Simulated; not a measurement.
# Mg2H6Os: a trial structure relaxed, part 2 of 2

Aim: relax Mg2H6Os from this start, structure listed in a database for this formula (Fm-3m, No. 225), and see where it ends.

DFT r2SCAN, scalar-relativistic, plane waves, PAW. Earlier steps stand in the parts before.

## Step 4: Changed: xc revpbe, occupations.method fermi_dirac, occupations.width 0.025, ecutwfc left out

input.yaml

```yaml
crystal:
  lattice:
    - [0.0, 3.3218651422, 3.3218651422]
    - [3.3218651422, 0.0, 3.3218651422]
    - [3.3218651422, 3.3218651422, 0.0]
  atoms:
    - { symbol: Mg, position: [0.75, 0.75, 0.75] }
    - { symbol: Mg, position: [0.25, 0.25, 0.25] }
    - { symbol: H, position: [0.7466108979, 0.7466108979, 0.2533891021] }
    - { symbol: H, position: [0.2533891021, 0.7466108979, 0.2533891021] }
    - { symbol: H, position: [0.7466108979, 0.2533891021, 0.2533891021] }
    - { symbol: H, position: [0.2533891021, 0.2533891021, 0.7466108979] }
    - { symbol: H, position: [0.7466108979, 0.2533891021, 0.7466108979] }
    - { symbol: H, position: [0.2533891021, 0.7466108979, 0.7466108979] }
    - { symbol: Os, position: [0.0, 0.0, 0.0] }
kpoints:
  mp_grid: { grid: [6, 6, 6] }
hamiltonian:
  xc: revpbe
scf:
  occupations: { method: fermi_dirac, width: 0.025 }
output:
  forces: true
  eigenvalues: true
  stress: true
```

Run with:

```bash
dft run input.yaml --threads 1 --pin off --max-ram 2560MiB --backend cpu --events-out ev --progress --plain --runs-dir out
```

Standard output, cut to the lines that bear on the results:

```text
Warning: RAYON_NUM_THREADS=1 ignored (pool sized by the plan → 1); use --threads N
[...]
Pseudopotentials: kind: paw
Pseudopotential: Mg, paw, valence charge 10, recommended cutoff 420 eV (normal), Mg.paw
Pseudopotential: H, paw, valence charge 1, recommended cutoff 420 eV (normal), H.paw
Pseudopotential: Os, paw, valence charge 16, recommended cutoff 420 eV (normal), Os.paw
Functional definition: revPBE
[...]
Crystal: 9 atoms, lattice volume = 73.312 Å³
Basis set: ecut = 420 eV, 1459 PW (Γ), exchange–correlation on 64×64×64 points (8 copies of the dense FFT grid, shifted against one another)
Bands: 30, of which v1, the nominal top of the filled ones, is band 21 counted from 1 (20 counted from 0)
Symmetry: 48 space group operations
Space group: Fm-3m (ITA 225), of the structure as read, at distance tolerance 4.2e-5 Å
k-points: 16 of 216
[...]
SCF iter   6: F=-15343.958403 eV  HF=-15343.958403 eV  |F-HF|=4.46e-10  |Δ(HF+E_count)|=   3.98e-9  Δρ=1.34e-6  dr2=9.13e-10  ethr=4.14e-11  ⟨swp⟩=5.2  Hψ=1916  notcnv=0
[...]
SCF converged after 6 iterations
Free energy (F): -15343.958403 eV
[...]
E sigma→0 (E₀):  -15343.958403 eV
Fermi energy:    9.056229 eV
[...]
--- Forces (eV/Å), atoms counted from 1 ---
  atom   1  Mg    -0.00000000    -0.00000000     0.00000000
  atom   2  Mg     0.00000000     0.00000000    -0.00000000
  atom   3  H     -0.00000000    -0.00000000    -0.19584583
  atom   4  H     -0.00000000     0.19584583     0.00000000
  atom   5  H      0.19584583    -0.00000000     0.00000000
  atom   6  H     -0.00000000     0.00000000     0.19584583
  atom   7  H     -0.00000000    -0.19584583     0.00000000
  atom   8  H     -0.19584583     0.00000000     0.00000000
[...]
--- Stress (GPa, compression-positive) ---
        4.106922      -0.000000      -0.000000
       -0.000000       4.106922      -0.000000
        0.000000      -0.000000       4.106922
  P = ⅓ Tr σ = 4.1069 GPa (41.069 kbar)
--- Band table (eV; the first three rows and the last of 16) ---
[...]
```

Wall time 0.9 s (1 thread of AMD EPYC 9R45 (Zen 5), shared host); peak memory 0.4 GiB.

| run | ending | energy change | pressure (GPa) | gap (eV) | force (eV/Å) | cycles | time |
| --- | --- | --- | --- | --- | --- | --- | --- |
| step 3 | converged | - | 0.0 | 3.83 | 0.00 | - | 8.3 s |
| variant | converged | not comparable | 4.1 | 3.45 | 0.20 | 6 | 0.9 s |

After a change of functional the difference of the totals has no physical meaning; the pressure goes from 0.0 to 4.1 GPa, the gap on the mesh goes from 3.83 to 3.45 eV and the largest force goes from 0.00 to 0.20 eV/Å. The smearing and cutoff changed too.

## Step 5: Results

What follows sums up all 2 parts. Changes of volume or cell count from the first structure of part 1.

Formation energies count from the elements, computed with the same settings in runs not shown here.

| quantity | value |
| --- | --- |
| cell (conventional) | a = 6.644 Å, b = 6.644 Å, c = 6.644 Å, α = 90.00°, β = 90.00°, γ = 90.00° |
| space group | Fm-3m (No. 225) |
| volume | 8.15 Å³/atom |
| gap on the mesh | 3.83 eV |
| formation energy from the elements | -0.403 eV/atom |

The space group stayed Fm-3m, and from the first guess the volume went from 8.11 to 8.15 Å³/atom. With -0.40 eV/atom it lies under the elements, which doesn't yet make it stable against other compounds of them. Spin-orbit coupling is left out, which matters for the bands of Os.

These are semilocal Kohn-Sham gaps, which aren't the measured quantity. Such gaps usually fall short of the measured ones.
